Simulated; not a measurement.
# The germanium atom (triplet): density functionals in cc-pVQZ

Aim: run the germanium atom (triplet) with a set of functionals in one basis and compare levels, spin and time.

Program: an electronic-structure code, Gaussian basis. Level of theory: cc-pVQZ, all electrons in the functionals, frozen cores in the correlation of double hybrids and RPA. These are calculated values, not measurements.

To be run: SPW92, PBE, BLYP, revPBE, r2SCAN, B97M-V, PBE0, B3LYP, r2SCANh, r2SCAN0, BHLYP, CAM-B3LYP, wB97X-V, wB97M-V, HSE06, B2PLYP, PBE-QIDH, RPA-PBE.

### Step 1. The atom

A free atom, in its lowest state of this spin that the program finds. No spin-orbit coupling is included. The filled d shell of Ge may be among the frozen orbitals whatever the setting's name suggests; the logs give the count.

1 atom, charge 0, spin multiplicity 3.

No dispersion term is added; B97M-V, wB97X-V, wB97M-V hold VV10 nonlocal correlation. B3LYP takes the VWN-RPA correlation. HSE06 is the plane-wave form.

### Step 2. SPW92 (unrestricted)

in.yaml reads:

```yaml
crystal:
  periodic: [false, false, false]
  atoms:
    - {symbol: Ge, position_ang: [0.000000, 0.000000, 0.000000]}
basis:
  gaussian: {orbitals: cc-pVQZ}
magnetization: {spin_polarized: true, initial_magnetization: 2}
hamiltonian: {xc: {name: SPW92}}
```

Started as:

```
$ dft run in.yaml --threads 1 --pin off --events-out ev --progress --plain --max-ram 2393MiB
```

Output:

```text
Functional definition: SPW92
  name "SPW92"
  cite "Dirac, Proc. Camb. Phil. Soc. 26, 376 (1930) doi:10.1017/S0305004100016108"
  cite "Slater, Phys. Rev. 81, 385 (1951) doi:10.1103/PhysRev.81.385"
  cite "Perdew & Wang, Phys. Rev. B 45, 13244 (1992) doi:10.1103/PhysRevB.45.13244"
  exchange = slater_x
  correlation = pw_c
401 factors; their error is unknown
mean field evaluation 1: about -56430.3379 eV, gradient 1.2e1 eV
mean field evaluation 2: about -56430.3356 eV, gradient 1.2e1 eV
mean field evaluation 4: about -56430.5835 eV, gradient 1.9e0 eV
mean field evaluation 8: about -56430.5811 eV, gradient 1.9e0 eV
mean field evaluation 16: about -56430.5311 eV, gradient 3.2e0 eV
mean field -56430.60494968 eV, -2073.7864818630 hartree, gradient 2.7e-5 eV, S^2 2.000978; 1 other end points of the search recorded, 0 dependent functions left out
reference -56430.60497193 eV, -2073.7864826805 hartree; 17, 15 occupied and 51, 53 virtual orbitals, 401 factors
Total energy: -56430.60497193 eV, -2073.7864826805 hartree
```

Wall time 0.69 s (1 thread of Arm Neoverse V2, shared host).

From the report: ⟨S²⟩ of the determinant 2.001 (pure triplet: 2.00).

### Step 3. PBE (unrestricted)

in.yaml, as its differences from that of step 2:

```diff
@@ -7,2 +7,3 @@
 magnetization: {spin_polarized: true, initial_magnetization: 2}
-hamiltonian: {xc: {name: SPW92}}
+hamiltonian: {xc: {name: PBE}}
+output: {orbitals: {seedname: orbitals}}
```

Same command.

Output:

```text
Functional definition: PBE
  name "PBE"
  cite "Perdew, Burke & Ernzerhof, Phys. Rev. Lett. 77, 3865 (1996) doi:10.1103/PhysRevLett.77.3865"
  parent pbe
  parameter kappa = 0.804
  parameter beta = 0.06672455060314922
  exchange = pbe_x(kappa = kappa, mu = beta*pi^2/3)
  correlation = pbe_c(beta = beta)
401 factors; their error is unknown
mean field evaluation 1: about -56508.1553 eV, gradient 9.9e0 eV
mean field evaluation 2: about -56508.2384 eV, gradient 9.4e0 eV
mean field evaluation 4: about -56508.3609 eV, gradient 1.5e-1 eV
mean field evaluation 8: about -56508.3590 eV, gradient 3.0e-4 eV
mean field evaluation 16: about -56508.3590 eV, gradient 5.8e-5 eV
mean field -56508.35896374 eV, -2076.6438891760 hartree, gradient 2.8e-5 eV, S^2 2.002159; 1 other end points of the search recorded, 0 dependent functions left out
reference -56508.35899273 eV, -2076.6438902414 hartree; 17, 15 occupied and 51, 53 virtual orbitals, 401 factors
Total energy: -56508.35899273 eV, -2076.6438902414 hartree
```

Wall time 1.1 s (1 thread of Arm Neoverse V2, shared host).

From the report: ⟨S²⟩ of the determinant 2.002 (pure triplet: 2.00).

### Step 4. BLYP (unrestricted)

in.yaml, as its differences from that of step 3:

```diff
@@ -7,3 +7,2 @@
 magnetization: {spin_polarized: true, initial_magnetization: 2}
-hamiltonian: {xc: {name: PBE}}
-output: {orbitals: {seedname: orbitals}}
+hamiltonian: {xc: {name: BLYP}}
```

Same command.

Output:

```text
Functional definition: BLYP
  name "BLYP"
  cite "Becke, Phys. Rev. A 38, 3098 (1988) doi:10.1103/PhysRevA.38.3098"
  cite "Lee, Yang & Parr, Phys. Rev. B 37, 785 (1988) doi:10.1103/PhysRevB.37.785"
  parameter beta = 0.0042
  parameter a = 0.04918
  parameter b = 0.132
  parameter c = 0.2533
  parameter d = 0.349
  exchange = b88_x(beta = beta)
  correlation = lyp_c(a = a, b = b, c = c, d = d)
401 factors; their error is unknown
mean field evaluation 1: about -56518.4641 eV, gradient 1.1e1 eV
mean field evaluation 2: about -56518.4795 eV, gradient 1.1e1 eV
mean field evaluation 4: about -56518.7081 eV, gradient 8.1e-1 eV
mean field evaluation 8: about -56518.7104 eV, gradient 7.5e-4 eV
mean field evaluation 16: about -56518.7104 eV, gradient 2.9e-5 eV
mean field -56518.71041226 eV, -2077.0242978925 hartree, gradient 6.0e-5 eV, S^2 2.001518; 1 other end points of the search recorded, 0 dependent functions left out
reference -56518.71060661 eV, -2077.0243050347 hartree; 17, 15 occupied and 51, 53 virtual orbitals, 401 factors
Total energy: -56518.71060661 eV, -2077.0243050347 hartree
```

Wall time 1.1 s (1 thread of Arm Neoverse V2, shared host).

From the report: ⟨S²⟩ of the determinant 2.002 (pure triplet: 2.00).

### Step 5. revPBE (unrestricted)

in.yaml, as its differences from that of step 4:

```diff
@@ -7,2 +7,2 @@
 magnetization: {spin_polarized: true, initial_magnetization: 2}
-hamiltonian: {xc: {name: BLYP}}
+hamiltonian: {xc: {name: revPBE}}
```

Same command.

Output:

```text
Functional definition: revPBE
  name "revPBE"
  cite "Zhang & Yang, Phys. Rev. Lett. 80, 890 (1998) doi:10.1103/PhysRevLett.80.890"
  cite "Perdew, Burke & Ernzerhof, Phys. Rev. Lett. 77, 3865 (1996) doi:10.1103/PhysRevLett.77.3865"
  parameter kappa = 1.245
  parameter beta = 0.06672455060314922
  exchange = pbe_x(kappa = kappa, mu = beta*pi^2/3)
  correlation = pbe_c(beta = beta)
401 factors; their error is unknown
mean field evaluation 1: about -56512.5111 eV, gradient 9.3e0 eV
mean field evaluation 2: about -56512.5949 eV, gradient 8.7e0 eV
mean field evaluation 4: about -56512.7001 eV, gradient 1.7e-1 eV
mean field evaluation 8: about -56512.6982 eV, gradient 4.1e-4 eV
mean field evaluation 16: about -56512.6982 eV, gradient 8.3e-5 eV
mean field -56512.69820628 eV, -2076.8033533980 hartree, gradient 4.2e-5 eV, S^2 2.002639; 2 other end points of the search recorded, 0 dependent functions left out
reference -56512.69824255 eV, -2076.8033547312 hartree; 17, 15 occupied and 51, 53 virtual orbitals, 401 factors
Total energy: -56512.69824255 eV, -2076.8033547312 hartree
```

Wall time 1.4 s (1 thread of Arm Neoverse V2, shared host).

From the report: ⟨S²⟩ of the determinant 2.003 (pure triplet: 2.00).

### Step 6. r2SCAN (unrestricted)

in.yaml, as its differences from that of step 5:

```diff
@@ -7,2 +7,2 @@
 magnetization: {spin_polarized: true, initial_magnetization: 2}
-hamiltonian: {xc: {name: revPBE}}
+hamiltonian: {xc: {name: r2SCAN}}
```

The command is unchanged.

Output (excerpt; [...] marks lines left out):

```text
Functional definition: r2SCAN
  name "r2SCAN"
  cite "Furness, Kaplan, Ning, Perdew & Sun, J. Phys. Chem. Lett. 11, 8208 (2020) doi:10.1021/acs.jpclett.0c02405"
  cite "Furness, Kaplan, Ning, Perdew & Sun, J. Phys. Chem. Lett. 11, 9248 (2020) doi:10.1021/acs.jpclett.0c03077"
  parent r2scan
[...]
401 factors; their error is unknown
[...]
mean field -56516.56025200 eV, -2076.9452809605 hartree, gradient 3.4e-5 eV, S^2 2.005225; 11 other end points of the search recorded, 0 dependent functions left out
reference -56516.56026544 eV, -2076.9452814543 hartree; 17, 15 occupied and 51, 53 virtual orbitals, 401 factors
Total energy: -56516.56026544 eV, -2076.9452814543 hartree
```

Wall time 8 s (1 thread of Arm Neoverse V2, shared host).

From the report: ⟨S²⟩ of the determinant 2.005 (pure triplet: 2.00).

### Step 7. B97M-V (unrestricted)

in.yaml, as its differences from that of step 6:

```diff
@@ -7,2 +7,2 @@
 magnetization: {spin_polarized: true, initial_magnetization: 2}
-hamiltonian: {xc: {name: r2SCAN}}
+hamiltonian: {xc: {name: B97M-V}}
```

Launched as before.

Output (excerpt; [...] marks lines left out):

```text
Functional definition: B97M-V
  name "B97M-V"
  cite "Mardirossian & Head-Gordon, J. Chem. Phys. 142, 074111 (2015) doi:10.1063/1.4907719"
  cite "Becke, J. Chem. Phys. 107, 8554 (1997) doi:10.1063/1.475007"
  cite "Vydrov & Van Voorhis, J. Chem. Phys. 133, 244103 (2010) doi:10.1063/1.3521275"
  # Of w^i u^j: cxij and so on, Table III.
[...]
  gx(w, u) = cx00 + cx01*u + cx02*u^2 + (cx10 + cx11*u)*w
  gss(w, u) = css00 + css02*u^2 + css10*w + (css32*w^3 + css42*w^4)*u^2
  gos(w, u) = cos00 + cos01*u + cos03*u^3 + cos10*w + cos32*w^3*u^2
[...]
      + integral(e_c_pw_mod_opposite_spin*gos(b97_w_opposite, b97_u_opposite)) + vv10(b, c)
401 factors; their error is unknown
[...]
mean field -56506.15291305 eV, -2076.5628183084 hartree, gradient 5.1e-6 eV, S^2 2.003347; 3 other end points of the search recorded, 0 dependent functions left out
reference -56506.15295533 eV, -2076.5628198624 hartree; 17, 15 occupied and 51, 53 virtual orbitals, 401 factors
Total energy: -56506.15295533 eV, -2076.5628198624 hartree
```

Wall time 5.5 s (1 thread of Arm Neoverse V2, shared host).

From the report: ⟨S²⟩ of the determinant 2.003 (pure triplet: 2.00).

### Step 8. PBE0 (unrestricted)

in.yaml, as its differences from that of step 7:

```diff
@@ -7,2 +7,3 @@
 magnetization: {spin_polarized: true, initial_magnetization: 2}
-hamiltonian: {xc: {name: B97M-V}}
+hamiltonian: {xc: {name: PBE0}}
+output: {orbitals: {seedname: orbitals}}
```

The command is unchanged.

Output:

```text
Functional definition: PBE0
  name "PBE0"
  cite "Adamo & Barone, J. Chem. Phys. 110, 6158 (1999) doi:10.1063/1.478522"
  cite "Perdew, Burke & Ernzerhof, Phys. Rev. Lett. 77, 3865 (1996) doi:10.1103/PhysRevLett.77.3865"
  parent pbe
  parameter a = 0.25
  parameter kappa = 0.804
  parameter beta = 0.06672455060314922
  exchange = (1 - a)*pbe_x(kappa = kappa, mu = beta*pi^2/3) + a*exact_x
  correlation = pbe_c(beta = beta)
479 factors; their error is unknown
mean field evaluation 1: about -56509.5357 eV, gradient 5.6e0 eV
mean field evaluation 2: about -56509.5999 eV, gradient 3.9e0 eV
mean field evaluation 4: about -56509.6207 eV, gradient 1.2e-1 eV
mean field evaluation 8: about -56509.8171 eV, gradient 2.6e-3 eV
mean field -56509.81710178 eV, -2076.6974747607 hartree, gradient 5.4e-6 eV, S^2 2.003466; 0 other end points of the search recorded, 0 dependent functions left out
reference -56509.81712412 eV, -2076.6974755818 hartree; 17, 15 occupied and 51, 53 virtual orbitals, 479 factors
Total energy: -56509.81712412 eV, -2076.6974755818 hartree
```

Run time: 0.81 s. Hardware: 1 thread of Arm Neoverse V2, shared host.

From the report: ⟨S²⟩ of the determinant 2.003 (pure triplet: 2.00).

### Step 9. B3LYP (unrestricted)

in.yaml, as its differences from that of step 8:

```diff
@@ -7,3 +7,2 @@
 magnetization: {spin_polarized: true, initial_magnetization: 2}
-hamiltonian: {xc: {name: PBE0}}
-output: {orbitals: {seedname: orbitals}}
+hamiltonian: {xc: {name: B3LYP}}
```

Launched as before.

Output (excerpt; [...] marks lines left out):

```text
Functional definition: B3LYP
  name "B3LYP"
  cite "Stephens, Devlin, Chabalowski & Frisch, J. Phys. Chem. 98, 11623 (1994) doi:10.1021/j100096a001"
  cite "Becke, Phys. Rev. A 38, 3098 (1988) doi:10.1103/PhysRevA.38.3098"
  cite "Lee, Yang & Parr, Phys. Rev. B 37, 785 (1988) doi:10.1103/PhysRevB.37.785"
  cite "Vosko, Wilk & Nusair, Can. J. Phys. 58, 1200 (1980) doi:10.1139/p80-159"
[...]
479 factors; their error is unknown
[...]
mean field -56518.26042795 eV, -2077.0077612743 hartree, gradient 3.5e-6 eV, S^2 2.002286; 1 other end points of the search recorded, 0 dependent functions left out
reference -56518.26057417 eV, -2077.0077666478 hartree; 17, 15 occupied and 51, 53 virtual orbitals, 479 factors
Total energy: -56518.26057417 eV, -2077.0077666478 hartree
```

It took 1.5 s on 1 thread of Arm Neoverse V2, shared host.

From the report: ⟨S²⟩ of the determinant 2.002 (pure triplet: 2.00).

### Step 10. r2SCANh (unrestricted)

in.yaml, as its differences from that of step 9:

```diff
@@ -7,2 +7,2 @@
 magnetization: {spin_polarized: true, initial_magnetization: 2}
-hamiltonian: {xc: {name: B3LYP}}
+hamiltonian: {xc: {name: r2SCANh}}
```

Same command.

Output (excerpt; [...] marks lines left out):

```text
Functional definition: r2SCANh
  name "r2SCANh"
  cite "Bursch, Neugebauer, Ehlert & Grimme, J. Chem. Phys. 156, 134105 (2022) doi:10.1063/5.0086040"
  cite "Furness, Kaplan, Ning, Perdew & Sun, J. Phys. Chem. Lett. 11, 8208 (2020) doi:10.1021/acs.jpclett.0c02405"
  cite "Furness, Kaplan, Ning, Perdew & Sun, J. Phys. Chem. Lett. 11, 9248 (2020) doi:10.1021/acs.jpclett.0c03077"
  parent r2scan
[...]
437 factors; their error is unknown
[...]
mean field -56516.38413700 eV, -2076.9388088537 hartree, gradient 2.0e-5 eV, S^2 2.005499; 1 other end points of the search recorded, 0 dependent functions left out
reference -56516.38414926 eV, -2076.9388093041 hartree; 17, 15 occupied and 51, 53 virtual orbitals, 437 factors
Total energy: -56516.38414926 eV, -2076.9388093041 hartree
```

Run time: 3.2 s. Hardware: 1 thread of Arm Neoverse V2, shared host.

From the report: ⟨S²⟩ of the determinant 2.005 (pure triplet: 2.00).

(Continued in part 2 of 2.)
